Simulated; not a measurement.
# Bi: response to strain, part 2 of 2

Bi is deformed so: zz strain of -2 %. What stress and forces result, by LAPW, PAW and all-electron datasets made for the crystal?

DFT PBE; a database cell (COD). «Crystal datasets» are all-electron PAW datasets made for this crystal.

### Step 4. Frozen-core PAW

Contents of input.yaml:

```yaml
crystal:
  lattice:
    - [2.2729996784, 1.3123169762, 3.87492]
    - [-2.2729996784, 1.3123169762, 3.87492]
    - [0.0, -2.6246339523, 3.87492]
  atoms:
    - { symbol: Bi, position: [0.23389, 0.23389, 0.23389] }
    - { symbol: Bi, position: [0.76611, 0.76611, 0.76611] }
kpoints:
  mp_grid: { grid: [11, 11, 11] }
scf:
  occupations: { method: fermi_dirac, width: 0.03 }
hamiltonian:
  xc: pbe
  pseudopotentials: { kind: paw }
output:
  forces: true
  stress: true
  eigenvalues: true
  efg: { contact_densities: true }
```

Run with:

```console
$ dft run input.yaml --threads 1 --pin off --max-ram 3072MiB --backend cpu --events-out ev --progress --plain --runs-dir out
```

The log of the run:

```text
Bi: output.efg is read without spin–orbit coupling, which moves field gradients at and beside such atoms by some per cent and up to a factor of two; PAW files take it under magnetization.noncollinear and magnetization.spin_orbit
Engine: dft
Pseudopotentials: kind: paw
Pseudopotential: Bi, paw, valence charge 15, recommended cutoff 420 eV (normal)
Functional definition: PBE
  parameter kappa = 0.804
  parameter beta = 0.06672455060314922
  exchange = pbe_x(kappa = kappa, mu = beta*pi^2/3)
  correlation = pbe_c(beta = beta)
Crystal: 2 atoms, lattice volume = 69.351 Å³
Basis set: ecut = 420 eV, 1369 PW (Γ), exchange–correlation on 64×64×64 points (8 copies of the dense FFT grid, shifted against one another)
Bands: 19, of which v1, the nominal top of the filled ones, is band 15 counted from 1 (14 counted from 0)
Symmetry: 12 space group operations
Space group: R-3m (ITA 166), of the structure as read, at distance tolerance 4.1e-5 Å
k-points: 146 of 1331
Non-local potential: Bi, projectors of the file, l = 0: 2, l = 1: 2, l = 2: 2, l = 3: 2
PAW form: soft (Blöchl's): semilocal exchange-correlation on the pseudo side does not see the compensation charge
PAW one-centre angular grid: Bi, 590 points (default); XC on 64 Gauss nodes
Initial density: superposition of atomic densities (neutral atoms: chi_scale 0, normalization atom), corrected by the library's trained network
Initial wavefunctions: pseudopotential atomic-orbital guess
Functional: x = pbe(κ = 0.804, μ = 0.2195149727645171), c = pbe(β = 0.06672455060314922)
SCF iter   1: F=—  HF=-24793.067960 eV  |F-HF|=—  |Δ(HF+E_count)|=         —  Δρ=1.36e-3  dr2=1.39e-3  ethr=1.77e-3  ⟨swp⟩=6.5  Hψ=14017  notcnv=0
preconditioner: auto → none  [insulator: Δε(μ)=0.199 eV  Ē_g=20.396 eV  σ=0.030 eV  W_gap=0.55  n_scr=14 (ndim 8)  ℏωp=24.4 eV  f_vac=0.002  D(μ)=0.21/eV (n_scr^D=0)  ε∞_Penn≈2.4]
SCF iter   2: F=—  HF=-24793.067130 eV  |F-HF|=—  |Δ(HF+E_count)|=   8.30e-4  Δρ=6.52e-4  dr2=2.00e-4  ethr=4.62e-6  ⟨swp⟩=2.4  Hψ=6617  notcnv=0
SCF iter   3: F=—  HF=-24793.067183 eV  |F-HF|=—  |Δ(HF+E_count)|=   5.29e-5  Δρ=3.07e-4  dr2=3.39e-5  ethr=6.66e-7  ⟨swp⟩=3.0  Hψ=4966  notcnv=0
SCF iter   4: F=—  HF=-24793.067222 eV  |F-HF|=—  |Δ(HF+E_count)|=   3.87e-5  Δρ=1.38e-4  dr2=7.71e-6  ethr=1.13e-7  ⟨swp⟩=2.0  Hψ=3164  notcnv=0
SCF iter   5: F=—  HF=-24793.067227 eV  |F-HF|=—  |Δ(HF+E_count)|=   5.65e-6  Δρ=3.07e-5  dr2=3.56e-7  ethr=2.57e-8  ⟨swp⟩=3.0  Hψ=4965  notcnv=0
SCF iter   6: F=-24793.067228 eV  HF=-24793.067228 eV  |F-HF|=1.24e-9  |Δ(HF+E_count)|=   3.11e-7  Δρ=5.47e-6  dr2=1.38e-8  ethr=3.33e-10  ⟨swp⟩=6.2  Hψ=13509  notcnv=0
SCF 1 converged in 6 iterations: F = -24793.067228 eV  dr2 = 1.38e-8
SCF converged after 6 iterations
Free energy (F): -24793.067228 eV
Harris-Foulkes:  -24793.067228 eV  (|F-HF|=1.24e-9)
Internal energy: -24793.066623 eV  (E = F + TS)
E sigma→0 (E₀):  -24793.066926 eV
Entropy (-TS):   -0.000604 eV (-0.302 meV/atom)
Fermi energy:    9.903301 eV
--- Per-component energies (eV) ---
  E_band       = -211.938967
  E_kinetic    = 605.529556
  E_local      = -3092.265593  (includes V_loc(G=0)·N_el)
  E_nonlocal   = 1118.915530
  E_hartree    = 1008.286509
  E_xc         = -302.581293
  E_vxc        = -288.579641  (∫ρ·V_xc dr)
  E_paw        = -21326.425334  (= ΣΔE_a)
  E_vpaw       = -572.106894  (= ΣTr[D̂ρ^β])
  E_aug_tail   = -0.000869  (compensation charges beyond the density's cutoff)
  E_ewald      = -2804.525129
  E_smearing   = -0.000604  (= −TS)
  E_closure    = -0.000000  (closes the sum)
  Σ components = -24793.067228   (vs F -24793.067228, Δ=0.00e0)
--- Forces (eV/Å), atoms counted from 1 ---
  atom   1  Bi     0.00000000     0.00000000     0.30766502
  atom   2  Bi     0.00000000    -0.00000000    -0.30766502
  max |Σ_I F_I| component: 2.31e-17 eV/Å
--- Stress (GPa, compression-positive) ---
        2.568127       0.000000       0.000000
        0.000000       2.568127       0.000000
        0.000000       0.000000       3.067180
  P = ⅓ Tr σ = 2.7345 GPa (27.345 kbar)
--- PAW observables at the nuclei: V_zz in 10²¹ V/m², potentials from the cell's mean, atoms counted from 1 ---
  atom   1  Bi V_zz =    -5.069653   η = 0.0000   by run symmetry: allowed
            electrostatic potential = -17831.056703 V   contact ρ = 17906339.390200 e/Å³
  atom   2  Bi V_zz =    -5.069653   η = 0.0000   by run symmetry: allowed
            electrostatic potential = -17831.056703 V   contact ρ = 17906339.390200 e/Å³
--- Band table (eV; the first three rows and the last of 146) ---
  k-point 0: bands = ["-13.0259", "-13.0259", "-12.8699", "-12.8699", "-12.8463", "-12.6743", "-12.6624", "-12.6624", "-12.5343", "-12.5343", "-3.2366", "2.5778", "8.5686", "8.6345", "8.6345", "12.4560", "12.9549", "12.9549", "15.6487"]
  k-point 1: bands = ["-13.0196", "-13.0179", "-12.8668", "-12.8650", "-12.8422", "-12.6784", "-12.6666", "-12.6652", "-12.5429", "-12.5410", "-3.1578", "2.3814", "8.5890", "8.6317", "8.6684", "12.3207", "12.5801", "12.7589", "15.1503"]
  k-point 2: bands = ["-13.0018", "-12.9949", "-12.8587", "-12.8507", "-12.8296", "-12.6919", "-12.6789", "-12.6720", "-12.5674", "-12.5601", "-2.9236", "1.8521", "8.5921", "8.6310", "8.8048", "11.6917", "12.0811", "12.2759", "14.9473"]
  k-point 145: bands = ["-12.9311", "-12.9307", "-12.8316", "-12.8289", "-12.8034", "-12.7141", "-12.6934", "-12.6919", "-12.6412", "-12.6402", "-1.8826", "0.0495", "7.8283", "8.9319", "9.4045", "10.4041", "10.9381", "12.0014", "16.7579"]
```

It took 6.5 s on 1 thread of Intel Xeon 6975P-C (Granite Rapids), shared host; peak memory 0.54 GiB.

This run gives: pressure 2.73 GPa; no gap; largest force 0.308 eV/Å; Vzz Bi1 -5.07 (η = 0.00) (10²¹ V/m²).

### Step 5. All-electron PAW on datasets made for the crystal

Edit input.yaml of step 4 so:

```diff
@@ -14,3 +14,3 @@
   xc: pbe
-  pseudopotentials: { kind: paw }
+  pseudopotentials: { kind: all_electron, datasets: crystal }
 output:
```

Run with:

```console
$ dft run input.yaml --threads 1 --pin off --max-ram 3072MiB --backend cpu --events-out ev --progress --plain --runs-dir out
```

The log of the run:

```text
hamiltonian.pseudopotentials.datasets: crystal makes datasets for this crystal and solves the spheres of its atoms anew in each pass: cutoff 260.0 eV, the density's 1040.0 eV; for an error of 0.50 meV an atom under PBE, 1.0 meV for the cell; an energy difference from a run of another recipe may be off by several times the error for the cell, under r2SCAN by more, where some 0.1 meV an atom stays at smaller errors; Bi in spheres of 1.376 Å, 15 of its electrons in bands
Bi: output.efg is read without spin–orbit coupling, which moves field gradients at and beside such atoms by some per cent and up to a factor of two; PAW files take it under magnetization.noncollinear and magnetization.spin_orbit
[... 2 set-up lines as earlier in the session ...]
Pseudopotential: Bi, paw, valence charge 15, recommended cutoff 260 eV (normal), Koelling and Harmon's equation, gaussian nucleus
[... 5 set-up lines as earlier in the session ...]
Crystal: 2 atoms, lattice volume = 69.351 Å³
Basis set: ecut = 260 eV, 653 PW (Γ), exchange–correlation on 50×50×50 points (8 copies of the dense FFT grid, shifted against one another)
Bands: 19, of which v1, the nominal top of the filled ones, is band 15 counted from 1 (14 counted from 0)
[... 2 set-up lines as earlier in the session ...]
k-points: 146 of 1331
Non-local potential: Bi, projectors of the file, l = 0: 1, l = 1: 1, l = 2: 2
[... 1 set-up line as earlier in the session ...]
PAW one-centre angular grid: Bi, 590 points (default); XC on its mesh's 1809 points in the sphere
Initial density: superposition of atomic densities (neutral atoms: chi_scale 0, normalization atom)
[... 2 set-up lines as earlier in the session ...]
iter 1 solved again at ethr=2.45e-4 eV; its pass at ethr=1.00e-1 eV (dr2=7.36e-2 eV) is discarded
SCF iter   1: F=—  HF=-1171411.930833 eV  |F-HF|=—  |Δ(HF+E_count)|=         —  Δρ=1.13e-2  dr2=7.56e-2  ethr=2.45e-4  ⟨swp⟩=5.0  Hψ=15688  notcnv=0
preconditioner: auto → none  [insulator: Δε(μ)=0.202 eV  Ē_g=20.288 eV  σ=0.030 eV  W_gap=0.51  n_scr=14 (ndim 8)  ℏωp=24.4 eV  f_vac=0.000  D(μ)=0.20/eV (n_scr^D=0)  ε∞_Penn≈2.4]
SCF iter   2: F=—  HF=-1171411.921800 eV  |F-HF|=—  |Δ(HF+E_count)|=   9.03e-3  Δρ=5.65e-3  dr2=1.75e-2  ethr=2.45e-4  ⟨swp⟩=2.1  Hψ=5556  notcnv=0  defer=4
iter 3 solved again at ethr=7.22e-7 eV; its pass at ethr=5.85e-5 eV (dr2=2.17e-4 eV) is discarded
SCF iter   3: F=—  HF=-1171411.922556 eV  |F-HF|=—  |Δ(HF+E_count)|=   7.56e-4  Δρ=6.09e-4  dr2=2.05e-4  ethr=7.22e-7  ⟨swp⟩=2.9  Hψ=12201  notcnv=0
SCF iter   4: F=—  HF=-1171411.922522 eV  |F-HF|=—  |Δ(HF+E_count)|=   3.43e-5  Δρ=3.06e-4  dr2=9.54e-5  ethr=6.83e-7  ⟨swp⟩=3.0  Hψ=7153  notcnv=0
SCF iter   5: F=—  HF=-1171411.922491 eV  |F-HF|=—  |Δ(HF+E_count)|=   3.07e-5  Δρ=1.31e-4  dr2=1.20e-5  ethr=3.18e-7  ⟨swp⟩=3.0  Hψ=5686  notcnv=0
SCF iter   6: F=—  HF=-1171411.922489 eV  |F-HF|=—  |Δ(HF+E_count)|=   2.20e-6  Δρ=5.01e-5  dr2=1.62e-6  ethr=4.01e-8  ⟨swp⟩=3.0  Hψ=5220  notcnv=0
SCF iter   7: F=-1171411.922488 eV  HF=-1171411.922488 eV  |F-HF|=2.42e-8  |Δ(HF+E_count)|=   3.53e-7  Δρ=8.59e-6  dr2=4.67e-8  ethr=5.40e-9  ⟨swp⟩=3.0  Hψ=5635  notcnv=0
SCF 1 converged in 7 iterations: F = -1171411.922489 eV  dr2 = 4.67e-8
  Residual-converged pass: ⟨swp⟩=4.0  Hψ=7748  notcnv=0  max |occ|·‖R‖ = 5.3e-6 eV (tolerance 5.3e-6 eV)  dr2=3.59e-8  dr2_onsite=4.41e-8  max |Δocc| = 7.1e-10
SCF converged after 7 iterations
Free energy (F): -1171411.922489 eV
Harris-Foulkes:  -1171411.922489 eV  (|F-HF|=2.42e-8)
Internal energy: -1171411.921885 eV  (E = F + TS)
E sigma→0 (E₀):  -1171411.922187 eV
Entropy (-TS):   -0.000604 eV (-0.302 meV/atom)
Past the cutoff: the bands carry plane waves up to 1.75 times it, of which those up to 1.5 times it add -0.000323 eV an atom, each by itself; the spheres take 0.000659 eV an atom off the energy for waves past 1.75 times it
By the cutoff:   a pressure is off by up to 0.008 GPa (1.2 times the spheres' own share and the shells' term, over an atom's volume, and 0.004 GPa: a bound that held against runs at twice the plane waves)
Past the cutoffs: a stress includes 0.0006 GPa for waves and charges beyond them, in addition to the slope of what the spheres take
In the spheres:  the bands' charges fall short by 1.1e-6 e at most (sound up to 1e-3)
Fermi energy:    13.599726 eV
--- Per-component energies (eV) ---
  The terms above E_closure are by the made datasets' own strengths, without shells solved beside the bands.
--- Forces (eV/Å), atoms counted from 1 ---
  atom   1  Bi     0.00000000     0.00000000     0.30879691
  atom   2  Bi     0.00000000    -0.00000000    -0.30879691
  max |Σ_I F_I| component: 2.78e-17 eV/Å
--- Stress (GPa, compression-positive) ---
        2.586014      -0.000000       0.000000
        0.000000       2.586014       0.000000
        0.000000       0.000000       3.083190
  P = ⅓ Tr σ = 2.7517 GPa (27.517 kbar)
--- PAW observables at the nuclei: V_zz in 10²¹ V/m², potentials from the cell's mean, atoms counted from 1 ---
  atom   1  Bi V_zz =    -5.045113   η = 0.0000   by run symmetry: allowed
            electrostatic potential = -17830.983004 V   contact ρ = 17893841.876477 e/Å³
  atom   2  Bi V_zz =    -5.045113   η = 0.0000   by run symmetry: allowed
            electrostatic potential = -17830.983004 V   contact ρ = 17893841.876477 e/Å³
--- Band table (eV; the first three rows and the last of 146) ---
  k-point 0: bands = ["-9.3311", "-9.3311", "-9.1747", "-9.1747", "-9.1520", "-8.9800", "-8.9674", "-8.9674", "-8.8398", "-8.8398", "0.4599", "6.2741", "12.2647", "12.3309", "12.3309", "16.1523", "16.6512"]
  k-point 1: bands = ["-9.3249", "-9.3232", "-9.1717", "-9.1698", "-9.1478", "-8.9841", "-8.9716", "-8.9702", "-8.8484", "-8.8465", "0.5386", "6.0777", "12.2852", "12.3281", "12.3647", "16.0170", "16.2764"]
  k-point 2: bands = ["-9.3070", "-9.3002", "-9.1636", "-9.1556", "-9.1352", "-8.9976", "-8.9839", "-8.9771", "-8.8729", "-8.8655", "0.7729", "5.5485", "12.2884", "12.3276", "12.5011", "15.3879", "15.7776"]
  k-point 145: bands = ["-9.2363", "-9.2359", "-9.1365", "-9.1338", "-9.1090", "-9.0198", "-8.9984", "-8.9969", "-8.9467", "-8.9457", "1.8140", "3.7458", "11.5251", "12.6288", "13.1010", "14.1006", "14.6351"]
```

Run time: 11 s. Hardware: 1 thread of Intel Xeon 6975P-C (Granite Rapids), shared host; peak memory 0.62 GiB.

Result: pressure 2.75 GPa; no gap; largest force 0.309 eV/Å; Vzz Bi1 -5.05 (η = 0.00) (10²¹ V/m²).

### Step 6. Side by side

Stress (GPa, compression positive):

```csv
method,xx,yy,zz,yz,xz,xy
LAPW,2.59,2.59,3.08,0.00,0.00,0.00
PAW,2.57,2.57,3.07,0.00,0.00,0.00
crystal datasets,2.59,2.59,3.08,0.00,0.00,0.00
```

Forces (eV/Å):

```csv
atom,LAPW x,LAPW y,LAPW z,PAW x,PAW y,PAW z,crystal datasets x,crystal datasets y,crystal datasets z
Bi1,0.000,0.000,0.309,0.000,0.000,0.308,0.000,0.000,0.309
Bi2,0.000,0.000,-0.309,0.000,0.000,-0.308,0.000,0.000,-0.309
```

| method | pressure (GPa) | largest force (eV/Å) | Vzz Bi1 (10²¹ V/m²) | SCF cycles, all passes |
| --- | --- | --- | --- | --- |
| LAPW | 2.75 | 0.309 | – | 7 |
| PAW | 2.73 | 0.308 | -5.07 | 6 |
| crystal datasets | 2.75 | 0.309 | -5.05 | 7 |

### Step 7. Outcome

The summary covers parts 1 to 2.

```
                                 quantity                                           value
                                 pressure  LAPW 2.75, PAW 2.73, crystal datasets 2.75 GPa
largest shear or deviatoric stress (LAPW)                                        0.33 GPa
```

What this shows: The largest part of the stress beyond the pressure is 0.33 GPa in size, in the zz component; the atoms are carried along and not relaxed. No run of the undeformed cell stands beside it, so the pressure holds what the given cell had before the change. PAW: stress within 0.02 GPa of LAPW, forces within 1 meV/Å. Crystal datasets: stress within 0.01 GPa of LAPW, forces within 1 meV/Å. Spin-orbit coupling is left out, though the cell holds Bi; in elements this heavy it can shift bands and gaps by tenths of an eV.
